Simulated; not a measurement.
**Ca started on a Ti site in rutile TiO2, 12 atoms, charge −1**

Wanted: the effect of changed settings on energy, forces, pressure and convergence.

All numbers are computed with an electronic-structure code (PAW, plane waves).

3 further runs of the same task are left out: 1 for a known fault of the program, 2 that didn't finish.

## (1) The system as built

12 atoms (3 Ti, 1 Ca, 8 O); a = 4.591 Å, b = 4.591 Å, c = 5.878 Å, α = 90.00°, β = 90.00°, γ = 90.00°. All atoms were shaken off their sites by about 0.07 Å along each axis. Defect site 1: (0.500, 0.500, 0.250). Starting moments add up to 1 μB.

As a file:

```xyz
12
Lattice="4.5914 0.0000 0.0000 0.0000 4.5914 0.0000 0.0000 0.0000 5.8777" Properties=species:S:1:pos:R:3 pbc="T T T"
Ti    4.4893    4.5494    5.8128
Ti    0.0814    4.5781    3.0248
Ti    2.2942    2.3048    4.4322
Ca    2.3836    2.1869    1.5553
O     1.3583    1.3215    5.8590
O     1.2954    1.4337    2.8709
O     3.1790    3.2989    0.2172
O     3.2659    3.3192    2.9393
O     0.9638    3.7097    1.4809
O     0.9019    3.6508    4.3696
O     3.6083    0.7976    1.5225
O     3.7446    0.9051    4.4496
```

## (2) PBEsol single point

The input, in.yaml:

```yaml
crystal:
  lattice:
    - [4.591414, 0.000000, 0.000000]
    - [0.000000, 4.591414, 0.000000]
    - [0.000000, 0.000000, 5.877742]
  atoms:
    - { symbol: Ti, position: [0.977758, 0.990851, 0.988955] }
    - { symbol: Ti, position: [0.017733, 0.997103, 0.514625] }
    - { symbol: Ti, position: [0.499668, 0.501984, 0.754068] }
    - { symbol: Ca, position: [0.519149, 0.476309, 0.264608], spin: 0.143 }
    - { symbol: O, position: [0.295829, 0.287822, 0.996811], spin: 0.143 }
    - { symbol: O, position: [0.282135, 0.312251, 0.488430], spin: 0.143 }
    - { symbol: O, position: [0.692371, 0.718503, 0.036953], spin: 0.143 }
    - { symbol: O, position: [0.711316, 0.722904, 0.500066], spin: 0.143 }
    - { symbol: O, position: [0.209923, 0.807968, 0.251957], spin: 0.143 }
    - { symbol: O, position: [0.196442, 0.795137, 0.743416] }
    - { symbol: O, position: [0.785872, 0.173711, 0.259020], spin: 0.143 }
    - { symbol: O, position: [0.815559, 0.197119, 0.757033] }
kpoints:
  mp_grid: { grid: [2, 2, 2], shift: [0.5, 0.5, 0.5] }
hamiltonian:
  xc: pbesol
total_charge: -1
magnetization:
  spin_polarized: true
scf:
  occupations: { method: fermi_dirac, width: 0.01 }
output:
  forces: true
  eigenvalues: true
  populations: true
  charged_corrections: { epsilon: 100 }
```

Run with:

```console
$ dft run in.yaml --threads 8 --pin off --max-ram 13300MiB --runs-dir r --events-out ev --progress --plain
```

The base run's log is left out here. Its report gave:

```
                   item            value
            plane waves             2419
               k points                4
                  bands               61
              electrons               95
         SCF iterations               17
       free energy (eV)      -13700.0547
E at zero smearing (eV)      -13700.0538
      Fermi energy (eV)            8.767
     magnetisation (μB)            1.000
   largest force (eV/Å)  6.821 on atom 6
     monopole term (eV)            0.040
```

Wall time 1.1 s (8 threads of AMD EPYC 9R45, shared host); peak memory 0.65 GiB.

Levels at the Fermi energy are partly filled, so no gap is read here.

Where the spin sits (Löwdin, μB): O9 +0.42, O11 +0.29, O8 +0.10, O5 +0.09, O7 +0.09, O6 +0.07.

## (3) Variant: k points 3×3×3, dispersion rVV10, mixer anderson

Edit in.yaml of step 2 so:

```diff
@@ -19,5 +19,6 @@
 kpoints:
-  mp_grid: { grid: [2, 2, 2], shift: [0.5, 0.5, 0.5] }
+  mp_grid: { grid: [3, 3, 3] }
 hamiltonian:
   xc: pbesol
+  dispersion: rvv10
 total_charge: -1
@@ -27,2 +28,4 @@
   occupations: { method: fermi_dirac, width: 0.01 }
+  max_iter: 100
+  mixing: { algorithm: anderson }
 output:
@@ -30,3 +33,2 @@
   eigenvalues: true
-  populations: true
-  charged_corrections: { epsilon: 100 }
+  stress: true
```

Run with:

```console
$ dft run in.yaml --threads 8 --pin off --max-ram 13300MiB --runs-dir r --events-out ev --progress --plain
```

Log:

```text
Error: inconsistent input (hamiltonian.dispersion, hamiltonian.xc): `dispersion: rvv10` has no transferable b for PBE exchange — Sabatini et al. (2013) fitted b=6.3 to rPW86, and the PBE refits of Peng & Perdew (2017) are task-dependent (b=6.6 S22 / b=10.0 layered). Use `xc: {exchange: rpw86, correlation: pbe}` for the original rVV10 or `xc: r2scan` for the r²SCAN+rVV10 pairing
```

Hardware: 8 threads of AMD EPYC 9R45, shared host.

The run ended at the input check. The line that matters: «inconsistent input (hamiltonian.dispersion, hamiltonian.xc): `dispersion: rvv10` has no transferable b for PBE exchange — Sabatini et al. (2013) fitted b=6.3 to rPW86 ...»

Look at the input: hamiltonian.dispersion is rvv10. The correction's damping is fitted functional by functional, and this pair has no entry.

What to do: delete hamiltonian.dispersion.

## (4) Variant: charge changed by -1

Edit in.yaml of step 3 so:

```diff
@@ -19,7 +19,6 @@
 kpoints:
-  mp_grid: { grid: [3, 3, 3] }
+  mp_grid: { grid: [2, 2, 2], shift: [0.5, 0.5, 0.5] }
 hamiltonian:
   xc: pbesol
-  dispersion: rvv10
-total_charge: -1
+total_charge: -2
 magnetization:
@@ -28,4 +27,3 @@
   occupations: { method: fermi_dirac, width: 0.01 }
-  max_iter: 100
-  mixing: { algorithm: anderson }
+  max_iter: 90
 output:
```

Run with:

```console
$ dft run in.yaml --threads 8 --pin off --max-ram 13300MiB --runs-dir r --events-out ev --progress --plain
```

Log (excerpt; [...] marks lines left out):

```text
Pseudopotentials: kind: paw
Functional definition: PBEsol
[...]
Crystal: 12 atoms, lattice volume = 123.909 Å³
Basis set: ecut = 420 eV, 2419 PW (Γ), exchange–correlation on 64×64×80 points (8 copies of the dense FFT grid, shifted against one another)
Bands: 61, of which v1, the nominal top of the filled ones, is band 48 counted from 1 (47 counted from 0)
Symmetry: 1 space group operations
Space group: P1 (ITA 1), of the structure as read, at distance tolerance 5.0e-5 Å
Magnetic group: BNS 1.1 (UNI 1), of the structure as read, at distance tolerance 5.0e-5 Å
k-points: 4 of 8 (time reversal used)
[...]
Starting moments: Σ|m| = 1.001 μB on 7 of 12 sites
[...]
SCF iter   1: F=—  HF=-13680.716963 eV  |F-HF|=—  |Δ(HF+E_count)|=         —  Δρ=4.42e-2 (↑4.42e-2 ↓4.03e-2)  dr2=1.13e1  dr2_m=9.73e-2  M=0.000 μB ∫|m|=0.140 μB  β_m=0.30  ethr=3.10e-3  ⟨swp⟩=6.9  Hψ=2124  notcnv=0  defer=1
[...]
[... from here the SCF cycle lines were not kept, up to the last twenty ...]
[...]
WARN: the starting moments were not kept: the SCF closed with an absolute magnetisation of 2.8e-6 μB, where they sum to 1.001 μB in size (7 sites). That is at most 0.1 of that sum. Measured as dr2_m measures the in/out step, that magnetisation stands 7.5e-13 eV from none, at or under the [...]
SCF converged after 13 iterations
Magnetization: 0.0000 μB (48.0000 up, 48.0000 down)
Absolute magnetization: 0.0000 μB (∫|ρ↑−ρ↓|, with the PAW one-centre terms)
Spin contamination: 0.0000 ħ² per cell (⟨S²⟩ above its minimum at these occupations)
[...]
Free energy (F): -13691.070340 eV
[...]
E sigma→0 (E₀):  -13691.070340 eV
Fermi energy:    10.141873 eV
[...]
--- Forces (eV/Å), atoms counted from 1 ---
  atom   1  Ti     0.91644367    -0.12673000     5.70556054
  atom   2  Ti    -0.14248877    -0.15776690    -5.90801361
  atom   3  Ti    -0.57555739    -0.47304428     0.59511294
  atom   4  Ca    -1.55656734     1.75126526    -1.68170176
  atom   5  O     -0.18644183     0.20623650    -3.71868317
  atom   6  O     -1.98519915    -1.53360927     6.65967136
  atom   7  O      1.47690955     1.25678981    -6.53452697
  atom   8  O      0.15430207    -0.02508409     4.60106718
[...]
--- Stress (GPa, compression-positive) ---
        9.770242      -4.987725      -2.537385
       -4.987725      14.583194      -5.329386
       -2.537384      -5.329386       8.534168
  P = ⅓ Tr σ = 10.9625 GPa (109.625 kbar)
--- Band table (eV; the first three rows and the last of 8) ---
[...]
```

It took 0.8 s on 8 threads of AMD EPYC 9R45, shared host; peak memory 0.63 GiB.

The moments did not stay on the atoms that were seeded.

Against the first run: forces by 0.552 eV/Å rms. Total energies of different functionals, charges or dispersion terms don't compare.

## (5) Run again with accuracy high

Edit in.yaml of step 4 so:

```diff
@@ -1 +1,2 @@
+accuracy: high
 crystal:
@@ -22,3 +23,3 @@
   xc: pbesol
-total_charge: -2
+total_charge: -1
 magnetization:
@@ -27,3 +28,3 @@
   occupations: { method: fermi_dirac, width: 0.01 }
-  max_iter: 90
+  max_iter: 50
 output:
@@ -32 +33,5 @@
   stress: true
+  write_density: true
+  write_potential: true
+  elf: true
+  volumetric_format: npy
```

Run with:

```console
$ dft run in.yaml --threads 8 --pin off --max-ram 13300MiB --runs-dir r --events-out ev --progress --plain
```

Log (excerpt; [...] marks lines left out):

```text
[... 2 set-up lines as earlier in the session ...]
[...]
Crystal: 12 atoms, lattice volume = 123.909 Å³
Basis set: ecut = 420 eV, 2419 PW (Γ), exchange–correlation on 72×72×90 points (8 copies of the dense FFT grid, shifted against one another)
Bands: 61, of which v1, the nominal top of the filled ones, is band 48 counted from 1 (47 counted from 0)
[... 2 set-up lines as earlier in the session ...]
Magnetic group: BNS 1.1 (UNI 1), of the structure as read, at distance tolerance 5.0e-5 Å
k-points: 4 of 8 (time reversal used)
[...]
Starting moments: Σ|m| = 1.001 μB on 7 of 12 sites
[...]
SCF iter   1: F=—  HF=-13692.670833 eV  |F-HF|=—  |Δ(HF+E_count)|=         —  Δρ=5.05e-2 (↑3.78e-2 ↓5.05e-2)  dr2=1.18e1  dr2_m=1.77e-1  M=1.000 μB ∫|m|=1.137 μB  β_m=0.30  ethr=3.10e-3  ⟨swp⟩=6.8  Hψ=2100  notcnv=0  defer=2
[...]
Spin contamination: 0.0071 ħ² per cell (⟨S²⟩ above its minimum at these occupations)
[...]
Free energy (F): -13700.054662 eV
[...]
E sigma→0 (E₀):  -13700.053842 eV
Entropy (-TS):   -0.001640 eV (-0.137 meV/atom)
Fermi energy:    8.766765 eV
[...]
--- Forces (eV/Å), atoms counted from 1 ---
  atom   1  Ti     0.96964737     0.01673947     3.64066863
  atom   2  Ti    -0.17307443     0.10990401    -3.77357656
  atom   3  Ti    -0.74476069    -0.48017114     0.61575317
  atom   4  Ca    -1.31395321     1.44790421    -1.71578442
  atom   5  O     -0.31955862     0.00995948    -3.37613406
  atom   6  O     -2.13741280    -1.64912886     6.26384531
  atom   7  O      1.56021477     1.50925845    -5.96614079
  atom   8  O      0.40115878     0.28593134     4.09260058
[...]
--- Stress (GPa, compression-positive) ---
       12.772183      -3.742923      -2.493778
       -3.742921      17.247667      -4.593244
       -2.493778      -4.593244      19.029564
  P = ⅓ Tr σ = 16.3498 GPa (163.498 kbar)
--- Band table (eV; the first three rows and the last of 8) ---
[...]
```

Wall time 1.2 s (8 threads of AMD EPYC 9R45, shared host); peak memory 0.66 GiB.

Change from the base: energy 0.0 meV/atom; forces by 0.000 eV/Å rms.

## (6) Run again with charge changed by 2

Edit in.yaml of step 5 so:

```diff
@@ -1,2 +1 @@
-accuracy: high
 crystal:
@@ -23,3 +22,3 @@
   xc: pbesol
-total_charge: -1
+total_charge: 1
 magnetization:
@@ -33,5 +32 @@
   stress: true
-  write_density: true
-  write_potential: true
-  elf: true
-  volumetric_format: npy
```

Run with:

```console
$ dft run in.yaml --threads 8 --pin off --max-ram 13300MiB --runs-dir r --events-out ev --progress --plain
```

Log (excerpt; [...] marks lines left out):

```text
[... 2 set-up lines as earlier in the session ...]
[...]
Crystal: 12 atoms, lattice volume = 123.909 Å³
Basis set: ecut = 420 eV, 2419 PW (Γ), exchange–correlation on 64×64×80 points (8 copies of the dense FFT grid, shifted against one another)
Bands: 60, of which v1, the nominal top of the filled ones, is band 47 counted from 1 (46 counted from 0)
[... 2 set-up lines as earlier in the session ...]
Magnetic group: BNS 1.1 (UNI 1), of the structure as read, at distance tolerance 5.0e-5 Å
k-points: 4 of 8 (time reversal used)
[...]
Starting moments: Σ|m| = 1.001 μB on 7 of 12 sites
[...]
SCF iter   1: F=—  HF=-13715.906351 eV  |F-HF|=—  |Δ(HF+E_count)|=         —  Δρ=5.88e-2 (↑5.11e-2 ↓5.88e-2)  dr2=1.75e1  dr2_m=2.28e-1  M=1.000 μB ∫|m|=1.257 μB  β_m=0.30  ethr=3.10e-3  ⟨swp⟩=6.2  Hψ=1964  notcnv=0  defer=6
[...]
Spin contamination: 0.4732 ħ² per cell (⟨S²⟩ above its minimum at these occupations)
[...]
Free energy (F): -13716.878770 eV
[...]
E sigma→0 (E₀):  -13716.878742 eV
Entropy (-TS):   -0.000056 eV (-0.005 meV/atom)
Fermi energy:    8.124470 eV
[...]
--- Forces (eV/Å), atoms counted from 1 ---
  atom   1  Ti     1.04439602    -0.05100576     2.14999295
  atom   2  Ti    -0.37785298     0.33105969    -1.92497896
  atom   3  Ti    -0.68080454    -0.16297301     0.58362244
  atom   4  Ca    -1.36028266     1.36588149    -1.63319690
  atom   5  O     -0.55765320    -0.19945621    -2.73176009
  atom   6  O     -2.01960326    -1.41651612     5.33705851
  atom   7  O      1.23385030     1.46673303    -5.02974550
  atom   8  O      0.63980875     0.55768845     3.38570279
[...]
--- Stress (GPa, compression-positive) ---
       23.690498      -4.730239      -2.054763
       -4.730233      27.069492      -3.880566
       -2.054762      -3.880566      34.414348
  P = ⅓ Tr σ = 28.3914 GPa (283.914 kbar)
--- Band table (eV; the first three rows and the last of 8) ---
[...]
```

Wall time 0.9 s (8 threads of AMD EPYC 9R45, shared host); peak memory 0.62 GiB.

The moments did not stay on the atoms that were seeded.

Compared with the base run, forces by 0.518 eV/Å rms. Total energies of different functionals, charges or dispersion terms don't compare.

## (7) What came out

| settings | status | cycles | time | energy from base (meV/atom) | forces from base (eV/Å rms) | filled to empty level on the mesh (eV) |
| --- | --- | --- | --- | --- | --- | --- |
| base | converged | 17 | 1.1 s (8 CPU threads) | 0 | 0 | none |
| k points 3×3×3, dispersion rVV10, mixer anderson | refused | - | 0.1 s (8 CPU threads) | - | - | - |
| charge changed by -1 | converged | 13 | 0.8 s (8 CPU threads) | - | 0.552 | 1.70 |
| accuracy high | converged | 17 | 1.2 s (8 CPU threads) | 0.0 | 0.000 | - |
| charge changed by 2 | converged | 16 | 0.9 s (8 CPU threads) | - | 0.518 | 0.14 |


Among these variants the forces move most with charge changed by -1 (0.552 eV/Å rms) and least with accuracy high (0.000). 1 of 4 variants gave no result: k points 3×3×3, dispersion rVV10, mixer anderson (refused).
